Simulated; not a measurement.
# P interstitial in BP

A defect calculation: P interstitial in BP, supercell of 16 sites, in the charges +2, +1, 0.

Computed with an electronic-structure code (DFT PBE, scalar-relativistic, plane waves, PAW, unless a step's input says otherwise).

2 further runs of the same task are left out: 2 set aside as unsound or not needed.

## (1) The structure to begin with

Symmetry: F-43m, No. 216, cubic system. Conventional cell: a = 4.548 Å, b = 4.548 Å, c = 4.548 Å, α = 90.00°, β = 90.00°, γ = 90.00°. B (site symmetry -43m) is surrounded by 4 P at 1.97 Å. P (site symmetry -43m) has 4 B at 1.97 Å as nearest neighbours.

As a file:

```
CELL_PARAMETERS angstrom
0.00000 2.27410 2.27410
2.27410 0.00000 2.27410
2.27410 2.27410 0.00000
ATOMIC_POSITIONS crystal
B 0.00000 0.00000 0.00000
P 0.25000 0.25000 0.25000
```

It goes back to an entry of the Materials Project.

This cell was relaxed beforehand with the same method: volume 11.76 Å³/atom, gap on the mesh 1.25 eV.

The host's static dielectric tensor, from an earlier linear-response run, has a mean of 9.26.

## (2) Host supercell without the defect

File input.yaml:

```yaml
crystal:
  lattice:
    - [0.0, 4.5481927942, -4.5481927942]
    - [4.5481927942, 4.5481927942, 0.0]
    - [4.5481927942, 0.0, -4.5481927942]
  atoms:
    - { symbol: B, position: [0.5, 0.5, 0.0] }
    - { symbol: B, position: [0.5, 0.0, 0.0] }
    - { symbol: B, position: [1.0, 0.5, 0.0] }
    - { symbol: B, position: [1.0, 0.0, 0.0] }
    - { symbol: B, position: [0.5, 0.5, 0.5] }
    - { symbol: B, position: [0.5, 0.0, 0.5] }
    - { symbol: B, position: [1.0, 0.5, 0.5] }
    - { symbol: B, position: [1.0, 0.0, 0.5] }
    - { symbol: P, position: [0.375, 0.375, 0.375] }
    - { symbol: P, position: [0.375, 0.875, 0.375] }
    - { symbol: P, position: [0.875, 0.375, 0.375] }
    - { symbol: P, position: [0.875, 0.875, 0.375] }
    - { symbol: P, position: [0.375, 0.375, 0.875] }
    - { symbol: P, position: [0.375, 0.875, 0.875] }
    - { symbol: P, position: [0.875, 0.375, 0.875] }
    - { symbol: P, position: [0.875, 0.875, 0.875] }
basis:
  ecutwfc: 420
  xc_grid: 2
kpoints:
  mp_grid: { grid: [1, 1, 1], shift: [0.0, 0.0, 0.0] }
hamiltonian:
  xc: pbe
scf:
  occupations: { method: gaussian, width: 0.01 }
output:
  forces: true
  stress: true
  eigenvalues: true
```

On the command line:

```bash
$ dft run input.yaml --threads 4 --pin off --max-ram 8192MiB --backend cpu --events-out ev --progress --plain --runs-dir out
```

Standard output, shortened:

```text
Warning: RAYON_NUM_THREADS=4 ignored (pool sized by the plan → 4); use --threads N
[...]
Pseudopotentials: kind: paw
Pseudopotential: B, paw, valence charge 3, recommended cutoff 420 eV (normal), B.paw
Pseudopotential: P, paw, valence charge 5, recommended cutoff 420 eV (normal), P.paw
Functional definition: PBE
[...]
Crystal: 16 atoms, lattice volume = 188.168 Å³
Basis set: ecut = 420 eV, 3695 PW (Γ), exchange–correlation on 90×90×90 points (8 copies of the dense FFT grid, shifted against one another)
Bands: 48, of which v1, the nominal top of the filled ones, is band 32 counted from 1 (31 counted from 0)
Symmetry: 192 space group operations
Space group: F-43m (ITA 216), of the structure as read, at distance tolerance 5.7e-5 Å
k-points: 1
[...]
SCF iter   1: F=—  HF=-7277.012533 eV  |F-HF|=—  |Δ(HF+E_count)|=         —  Δρ=2.26e-2  dr2=1.05e0  ethr=1.77e-3  ⟨swp⟩=7.0  Hψ=233  notcnv=0
[...]
SCF iter   7: F=-7276.665518 eV  HF=-7276.665518 eV  |F-HF|=1.40e-8  |Δ(HF+E_count)|=   1.13e-6  Δρ=1.76e-6  dr2=6.24e-9  ethr=1.56e-10  ⟨swp⟩=9.0  Hψ=181  notcnv=0
[...]
SCF converged after 7 iterations
Free energy (F): -7276.665518 eV
[...]
E sigma→0 (E₀):  -7276.665518 eV
Fermi energy:    10.103662 eV
[...]
--- Forces (eV/Å), atoms counted from 1 ---
  atom   1  B      0.00000000    -0.00000000     0.00000000
  atom   2  B      0.00000000    -0.00000000     0.00000000
  atom   3  B      0.00000000    -0.00000000    -0.00000000
  atom   4  B      0.00000000    -0.00000000    -0.00000000
  atom   5  B      0.00000000    -0.00000000     0.00000000
  atom   6  B      0.00000000    -0.00000000     0.00000000
  atom   7  B      0.00000000    -0.00000000    -0.00000000
  atom   8  B      0.00000000    -0.00000000    -0.00000000
[...]
--- Stress (GPa, compression-positive) ---
       15.384653      -0.000000       0.000000
       -0.000000      15.384653       0.000000
        0.000000       0.000000      15.384653
  P = ⅓ Tr σ = 15.3847 GPa (153.847 kbar)
--- Band table (eV) ---
[...]
```

It took 0.49 s on 4 threads of AMD EPYC 7B13 (Zen 3), shared host; peak memory 0.4 GiB.

The supercell's rows, in vectors of the relaxed cell: 0 -2 2; 0 0 2; -2 0 2.

## (3) The defect cell

The extra atom is put at (0.750, 0.750, 0.750) of the supercell, the middle of a void of radius 1.97 Å. The other atoms start on their ideal sites. Its neighbours are 4 P at 1.97 Å, 6 B at 2.27 Å.

## (4) Relaxing the defect, charge 0

File input.yaml:

```yaml
crystal:
  lattice:
    - [0.0, 4.5481927942, -4.5481927942]
    - [4.5481927942, 4.5481927942, 0.0]
    - [4.5481927942, 0.0, -4.5481927942]
  atoms:
    - { symbol: B, position: [0.5, 0.5, 0.0], spin: 0.091 }
    - { symbol: B, position: [0.5, 0.0, 0.0], spin: 0.091 }
    - { symbol: B, position: [1.0, 0.5, 0.0], spin: 0.091 }
    - { symbol: B, position: [1.0, 0.0, 0.0] }
    - { symbol: B, position: [0.5, 0.5, 0.5] }
    - { symbol: B, position: [0.5, 0.0, 0.5], spin: 0.091 }
    - { symbol: B, position: [1.0, 0.5, 0.5], spin: 0.091 }
    - { symbol: B, position: [1.0, 0.0, 0.5], spin: 0.091 }
    - { symbol: P, position: [0.375, 0.375, 0.375] }
    - { symbol: P, position: [0.375, 0.875, 0.375] }
    - { symbol: P, position: [0.875, 0.375, 0.375] }
    - { symbol: P, position: [0.875, 0.875, 0.375], spin: 0.091 }
    - { symbol: P, position: [0.375, 0.375, 0.875] }
    - { symbol: P, position: [0.375, 0.875, 0.875], spin: 0.091 }
    - { symbol: P, position: [0.875, 0.375, 0.875], spin: 0.091 }
    - { symbol: P, position: [0.875, 0.875, 0.875], spin: 0.091 }
    - { symbol: P, position: [0.75, 0.75, 0.75], spin: 0.091 }
  host:
    lattice:
      - [0.0, 2.2740963971, 2.2740963971]
      - [2.2740963971, 0.0, 2.2740963971]
      - [2.2740963971, 2.2740963971, 0.0]
    atoms:
      - { symbol: B, position: [0.0, 0.0, 0.0] }
      - { symbol: P, position: [0.25, 0.25, 0.25] }
basis:
  ecutwfc: 420
  xc_grid: 2
kpoints:
  mp_grid: { grid: [1, 1, 1], shift: [0.0, 0.0, 0.0] }
hamiltonian:
  xc: pbe
scf:
  occupations: { method: gaussian, width: 0.01 }
output:
  forces: true
  stress: false
  eigenvalues: true
  populations: true
  charged_corrections:
    defect_position: [0.75, 0.75, 0.75]
    epsilon: [[9.2563, 0.0, 0.0], [0.0, 9.2563, 0.0], [0.0, 0.0, 9.2563]]
magnetization:
  spin_polarized: true
relax:
  adjacent_minimum: "off"
  f_tol: 0.025
  max_steps: 45
```

On the command line:

```bash
$ dft run input.yaml --threads 4 --pin off --max-ram 8192MiB --backend cpu --events-out ev --progress --plain --runs-dir out
```

Standard output, shortened:

```text
Warning: RAYON_NUM_THREADS=4 ignored (pool sized by the plan → 4); use --threads N
[...]
[... 4 set-up lines as earlier in the session ...]
[...]
Crystal: 17 atoms, lattice volume = 188.168 Å³
Basis set: ecut = 420 eV, 3695 PW (Γ), exchange–correlation on 90×90×90 points (8 copies of the dense FFT grid, shifted against one another)
Bands: 53, of which v1, the nominal top of the filled ones, is band 35 counted from 1 (34 counted from 0)
Symmetry: 24 space group operations
[... 1 set-up line as earlier in the session ...]
Magnetic group: BNS 216.74 (UNI 1576), of the structure as read, at distance tolerance 5.7e-5 Å
k-points: 1
[...]
Starting moments: Σ|m| = 1.001 μB on 11 of 17 sites
[...]
spin-set hold released at iteration 7 (site moments contracting): the magnetisation degrees of freedom join the quasi-Newton model from the next iteration; the mixer history was flushed
[...]
relax step   1: F+E_penalty+E_count = -8024.93249556 eV  Δ(F+E_penalty+E_count) = +0.000e0 eV  max|allowed force component| = 1.848e0 eV/Å  Δτ_max = 0.0000 Å  (12 SCF iters, dr2 threshold 1.56e-5 eV, accepted)
[...]
relax step   2: F+E_penalty+E_count = -8025.60830687 eV  Δ(F+E_penalty+E_count) = -6.758e-1 eV  max|allowed force component| = 9.280e-1 eV/Å  Δτ_max = 0.0541 Å  (6 SCF iters, dr2 threshold 1.00e-4 eV, accepted)
[...]
spin=Collinear: Resta preconditioning applied to the charge; magnetization (m = ρ↑ − ρ↓) channel mixes plain (no charge-response kernel on spin).
[...]
SCF iter   7: F=-8026.023794 eV  HF=-8026.023794 eV  |F-HF|=1.47e-8  |Δ(HF+E_count)|=   2.57e-6  Δρ=5.58e-6 (↑5.58e-6 ↓5.25e-6)  dr2=2.70e-7  dr2_m=8.85e-9  M=3.000 μB ∫|m|=3.113 μB  ethr=4.11e-9  ⟨swp⟩=3.0  Hψ=331  notcnv=0
```

## (5) The log goes on: P interstitial, charge +0, atoms relaxed at the host's cell

The log, continued:

```text
SCF 3 converged in 7 iterations: F = -8026.023794 eV  dr2 = 2.70e-7
relax step   3: F+E_penalty+E_count = -8026.02379423 eV  Δ(F+E_penalty+E_count) = -4.155e-1 eV  max|allowed force component| = 1.254e-1 eV/Å  Δτ_max = 0.0863 Å  (7 SCF iters, dr2 threshold 5.38e-5 eV, accepted)
SCF iter   1: F=—  HF=-8026.028132 eV  |F-HF|=—  |Δ(HF+E_count)|=         —  Δρ=6.97e-4 (↑5.75e-4 ↓6.97e-4)  dr2=3.97e-3  dr2_m=6.73e-5  M=3.000 μB ∫|m|=3.112 μB  β_m=0.30  ethr=6.95e-5  ⟨swp⟩=3.0  Hψ=233  notcnv=0  defer=24
preconditioner: auto → Resta (q_TF=auto, 2.308 Å⁻¹)  ε∞=6.9  [insulator: Δε(μ)=0.486 eV  Ē_g=9.284 eV  σ=0.010 eV  W_gap=1.00  n_scr=50 (ndim 8)  ℏωp=22.5 eV  f_vac=0.000  D(μ)=0.00/eV (n_scr^D=0)  ε∞_Penn≈6.9]
spin=Collinear: Resta preconditioning applied to the charge; magnetization (m = ρ↑ − ρ↓) channel mixes plain (no charge-response kernel on spin).
SCF iter   2: F=—  HF=-8026.027556 eV  |F-HF|=—  |Δ(HF+E_count)|=   5.77e-4  Δρ=4.40e-4 (↑3.47e-4 ↓4.40e-4)  dr2=1.22e-3  dr2_m=3.20e-5  M=3.000 μB ∫|m|=3.112 μB  β_m=0.50  ethr=5.76e-6  ⟨swp⟩=1.0  Hψ=122  notcnv=0  defer=24
SCF iter   3: F=—  HF=-8026.027342 eV  |F-HF|=—  |Δ(HF+E_count)|=   2.14e-4  Δρ=1.04e-4 (↑6.45e-5 ↓1.04e-4)  dr2=3.05e-5  dr2_m=3.28e-6  M=3.000 μB ∫|m|=3.112 μB  β_m=0.74  ethr=1.77e-6  ⟨swp⟩=2.0  Hψ=141  notcnv=0  defer=24
SCF iter   4: F=—  HF=-8026.027369 eV  |F-HF|=—  |Δ(HF+E_count)|=   2.74e-5  Δρ=2.34e-5 (↑2.34e-5 ↓1.85e-5)  dr2=6.71e-6  dr2_m=1.63e-7  M=3.000 μB ∫|m|=3.111 μB  β_m=0.65  ethr=4.42e-8  ⟨swp⟩=2.0  Hψ=136  notcnv=0  defer=24
iter 5 did not close the SCF: its close was put off for a magnetic moment that had not settled (scf_convergence_deferred on its scf_iter line)
SCF iter   5: F=-8026.027368 eV  HF=-8026.027368 eV  |F-HF|=2.28e-7  |Δ(HF+E_count)|=   7.69e-7  Δρ=9.86e-6 (↑9.86e-6 ↓5.99e-6)  dr2=4.96e-7  dr2_m=4.49e-8  M=3.000 μB ∫|m|=3.111 μB  β_m=0.83  ethr=1.42e-9  ⟨swp⟩=9.0  Hψ=556  notcnv=0
SCF iter   6: F=-8026.027368 eV  HF=-8026.027368 eV  |F-HF|=2.49e-9  |Δ(HF+E_count)|=   8.72e-8  Δρ=2.40e-6 (↑1.41e-6 ↓2.40e-6)  dr2=2.04e-8  dr2_m=3.70e-9  M=3.000 μB ∫|m|=3.111 μB  ethr=7.19e-10  ⟨swp⟩=2.0  Hψ=312  notcnv=0
SCF 4 converged in 6 iterations: F = -8026.027368 eV  dr2 = 2.04e-8
relax step   4: F+E_penalty+E_count = -8026.02736838 eV  Δ(F+E_penalty+E_count) = -3.574e-3 eV  max|allowed force component| = 2.190e-2 eV/Å  Δτ_max = 0.0076 Å  (6 SCF iters, dr2 threshold 9.83e-7 eV, accepted)
iter 1 solved again at ethr=2.97e-11 eV; its pass at ethr=3.10e-3 eV (dr2=2.05e-8 eV) is discarded
SCF iter   1: F=—  HF=-8026.027368 eV  |F-HF|=—  |Δ(HF+E_count)|=         —  Δρ=2.40e-6 (↑1.41e-6 ↓2.40e-6)  dr2=2.05e-8  dr2_m=3.72e-9  M=3.000 μB ∫|m|=3.111 μB  β_m=0.30  ethr=2.97e-11  ⟨swp⟩=1.0  Hψ=260  notcnv=0
preconditioner: auto → Resta (q_TF=auto, 2.308 Å⁻¹)  ε∞=6.9  [insulator: Δε(μ)=0.486 eV  Ē_g=9.285 eV  σ=0.010 eV  W_gap=1.00  n_scr=50 (ndim 8)  ℏωp=22.5 eV  f_vac=0.000  D(μ)=0.00/eV (n_scr^D=0)  ε∞_Penn≈6.9]
spin=Collinear: Resta preconditioning applied to the charge; magnetization (m = ρ↑ − ρ↓) channel mixes plain (no charge-response kernel on spin).
iter 2 did not close the SCF: its close was put off for a magnetic moment that had not settled (scf_convergence_deferred on its scf_iter line)
SCF iter   2: F=-8026.027368 eV  HF=-8026.027368 eV  |F-HF|=2.51e-9  |Δ(HF+E_count)|=   2.13e-9  Δρ=1.73e-6 (↑1.14e-6 ↓1.73e-6)  dr2=8.55e-9  dr2_m=2.25e-9  M=3.000 μB ∫|m|=3.111 μB  β_m=0.62  ethr=2.97e-11  ⟨swp⟩=3.0  Hψ=221  notcnv=0
SCF iter   3: F=-8026.027368 eV  HF=-8026.027368 eV  |F-HF|=7.15e-10  |Δ(HF+E_count)|=   6.59e-9  Δρ=4.45e-7 (↑4.21e-7 ↓4.45e-7)  dr2=4.89e-10  dr2_m=2.23e-10  M=3.000 μB ∫|m|=3.111 μB  ethr=1.24e-11  ⟨swp⟩=1.0  Hψ=265  notcnv=0
SCF 5 converged in 3 iterations: F = -8026.027368 eV  dr2 = 4.89e-10
relax step   5: F+E_penalty+E_count = -8026.02736839 eV  Δ(F+E_penalty+E_count) = -1.194e-8 eV  max|allowed force component| = 2.189e-2 eV/Å  Δτ_max = 0.0000 Å  (3 SCF iters, accepted)
SCF converged after 3 iterations
Magnetization: 3.0000 μB (36.0000 up, 33.0000 down)
Absolute magnetization: 3.1186 μB (∫|ρ↑−ρ↓|, with the PAW one-centre terms)
Spin contamination: 0.0069 ħ² per cell (⟨S²⟩ above its minimum at these occupations)
Per-site moments (μB) at R_I (Å): [(0.05454137125108533, 0.8068299363398193), (0.05454137125108532, 0.8068299363398189), (0.054541371251085144, 0.8068299363398184), (0.0047926291632397235, 0.7656667612233691), (-0.011023955869386698, 0.7928600746939511), (0.05454137125108539, 0.8068299363398196), (0.054541371251085345, 0.8068299363398193), (0.054541371251085234, 0.8068299363398185), (0.05902990129071979, 0.7928600746939511), (0.059029901290719916, 0.7928600746939517), (0.05902990129071986, 0.7928600746939516), (0.1003003774833871, 0.7656667612233693), (0.05902990129071982, 0.7928600746939516), (0.10030037748338716, 0.7656667612233693), (0.10030037748338717, 0.7656667612233695), (0.10030037748338706, 0.7656667612233691), (0.1011688796593581, 0.8591090704748239)]
Free energy (F): -8026.027368 eV
Harris-Foulkes:  -8026.027368 eV  (|F-HF|=7.15e-10)
Internal energy: -8026.027368 eV  (E = F + TS)
E sigma→0 (E₀):  -8026.027368 eV
Fermi energy:    10.766947 eV
--- Per-component energies (eV) ---
  E_band       = 273.566735
  E_kinetic    = 1122.013194
  E_local      = -652.462938  (includes V_loc(G=0)·N_el)
  E_nonlocal   = 385.922580
  E_hartree    = 195.847185
  E_xc         = -834.791900
  E_vxc        = -883.895685  (∫ρ·V_xc dr)
  E_paw        = -5753.789604  (= ΣΔE_a)
  E_vpaw       = -89.704814  (= ΣTr[D̂ρ^β])
  E_aug_tail   = 0.000001  (compensation charges beyond the density's cutoff)
  E_ewald      = -2488.765886
  E_smearing   = -0.000000  (= −TS)
  E_closure    = 0.000000  (closes the sum)
  Σ components = -8026.027368   (vs F -8026.027368, Δ=0.00e0)
--- Forces (eV/Å), atoms counted from 1 ---
  atom   1  B     -0.00000000     0.00099086    -0.00000000
  atom   2  B     -0.00099086     0.00000000     0.00000000
  atom   3  B     -0.00000000    -0.00000000     0.00099086
  atom   4  B      0.00000000    -0.00000000     0.00000000
  atom   5  B      0.00000000    -0.00000000     0.00000000
  atom   6  B     -0.00000000     0.00000000    -0.00099086
  atom   7  B      0.00099086    -0.00000000     0.00000000
  atom   8  B     -0.00000000    -0.00099086    -0.00000000
  atom   9  P     -0.02188545    -0.02188545     0.02188545
  atom  10  P      0.02188545     0.02188545     0.02188545
  atom  11  P     -0.02188545     0.02188545    -0.02188545
  atom  12  P     -0.00673881     0.00673881     0.00673881
  atom  13  P      0.02188545    -0.02188545    -0.02188545
  atom  14  P      0.00673881    -0.00673881     0.00673881
  atom  15  P     -0.00673881    -0.00673881    -0.00673881
  atom  16  P      0.00673881     0.00673881    -0.00673881
  atom  17  P      0.00000000     0.00000000     0.00000000
  max |Σ_I F_I| component: 1.04e-17 eV/Å
--- Band table (eV) ---
  k-point 0 ↑: bands = ["-6.9822", "-3.2348", "-2.9209", "-2.9209", "-2.9209", "-1.5740", "-0.6621", "-0.6621", "-0.6621", "0.6404", "0.6404", "0.6404", "1.4418", "1.4418", "1.8175", "4.6640", "4.6640", "4.6640", "5.9516", "5.9516", "5.9516", "7.7214", "7.7959", "7.7959", "7.7959", "8.0938", "8.0938", "8.4607", "8.4607", "8.4607", "9.6686", "9.6686", "9.6686", "10.5238", "10.5238", "10.5238", "11.0100", "11.0100", "12.1340", "12.1340", "12.1340", "13.4752", "13.4752", "13.4752", "13.4884", "13.8502", "13.8502", "14.1069", "14.1069", "14.1069", "14.8113", "14.8113", "14.8113"]
  k-point 0 ↓: bands = ["-6.7570", "-3.0894", "-2.7019", "-2.7019", "-2.7019", "-1.2591", "-0.4983", "-0.4983", "-0.4983", "0.9548", "0.9548", "0.9548", "1.6591", "1.6591", "1.8818", "4.8519", "4.8519", "4.8519", "6.2235", "6.2235", "6.2235", "7.9241", "7.9448", "7.9448", "7.9448", "8.1789", "8.1789", "8.7209", "8.7209", "8.7209", "9.8394", "9.8394", "9.8394", "11.0753", "11.0753", "11.0753", "11.1928", "11.1928", "12.2965", "12.2965", "12.2965", "13.6170", "13.7203", "13.7203", "13.7203", "14.1808", "14.1808", "14.2864", "14.2864", "14.2864", "14.9855", "14.9855", "14.9855"]
--- Relaxed structure (5 steps of the walk, 5 accepted, 0 SCFs on fresh bases) ---
  F+E_penalty+E_count = -8026.02736839 eV   max|allowed force component| = 2.189e-2 eV/Å
  atoms:
    - { symbol: B, position: [0.5115660915762867, 0.5115660915762867, -0.011566091576286741] }
    - { symbol: B, position: [0.5115660915762869, -0.011566091576286852, -0.011566091576286852] }
    - { symbol: B, position: [0.9884339084237133, 0.5115660915762867, -0.011566091576286797] }
    - { symbol: B, position: [1.0, 0.0, 0.0] }
    - { symbol: B, position: [0.5, 0.5, 0.5] }
    - { symbol: B, position: [0.5115660915762867, -0.011566091576286741, 0.5115660915762867] }
    - { symbol: B, position: [0.9884339084237133, 0.5115660915762867, 0.5115660915762867] }
    - { symbol: B, position: [0.9884339084237133, -0.011566091576286741, 0.5115660915762867] }
    - { symbol: P, position: [0.3780046977518639, 0.3780046977518639, 0.3780046977518639] }
    - { symbol: P, position: [0.3780046977518639, 0.8659859067444085, 0.3780046977518639] }
    - { symbol: P, position: [0.8659859067444085, 0.37800469775186385, 0.3780046977518639] }
    - { symbol: P, position: [0.8821888616439006, 0.8821888616439005, 0.3534334150682983] }
    - { symbol: P, position: [0.3780046977518639, 0.37800469775186385, 0.8659859067444085] }
    - { symbol: P, position: [0.3534334150682983, 0.8821888616439005, 0.8821888616439006] }
    - { symbol: P, position: [0.8821888616439006, 0.3534334150682983, 0.8821888616439006] }
    - { symbol: P, position: [0.8821888616439006, 0.8821888616439006, 0.8821888616439006] }
    - { symbol: P, position: [0.75, 0.75, 0.75] }
--- Löwdin populations: 17 sites ---
  site symbol       q [e]    m [muB]
     0      B      3.6440     0.1418
     1      B      3.6440     0.1418
     2      B      3.6440     0.1418
     3      B      4.0879     0.0582
     4      B      3.7749    -0.0367
     5      B      3.6440     0.1418
     6      B      3.6440     0.1418
     7      B      3.6440     0.1418
     8      P      4.3099     0.1242
     9      P      4.3099     0.1242
    10      P      4.3099     0.1242
    11      P      4.1255     0.2734
    12      P      4.3099     0.1242
    13      P      4.1255     0.2734
    14      P      4.1255     0.2734
    15      P      4.1255     0.2734
    16      P      4.2983     0.2563
  spilling = 0.017868 (of n_electrons = 69.000000)
```

It took 3.8 s on 4 threads of AMD EPYC 7B13 (Zen 3), shared host; peak memory 0.46 GiB.

Step by step:

| step | energy from step 1 (eV/cell) | largest force component (eV/Å) |
| --- | --- | --- |
| 1 | 0.0000 | 1.8480 |
| 2 | -0.6758 | 0.9280 |
| 3 | -1.0913 | 0.1254 |
| 4 | -1.0949 | 0.0219 |
| 5 | -1.0949 | 0.0219 |

Step 1 is the start. Step 5 solves the same geometry again.

The largest move, 0.11 Å, is shared by several atoms, P12 among them.

The cell's moment is 3.00 μB; within the atoms' spheres the largest parts sit on P17 (0.10), P15 (0.10), P14 (0.10), P12 (0.10), P16 (0.10), P10 (0.06).

[end of part 1 of 2]
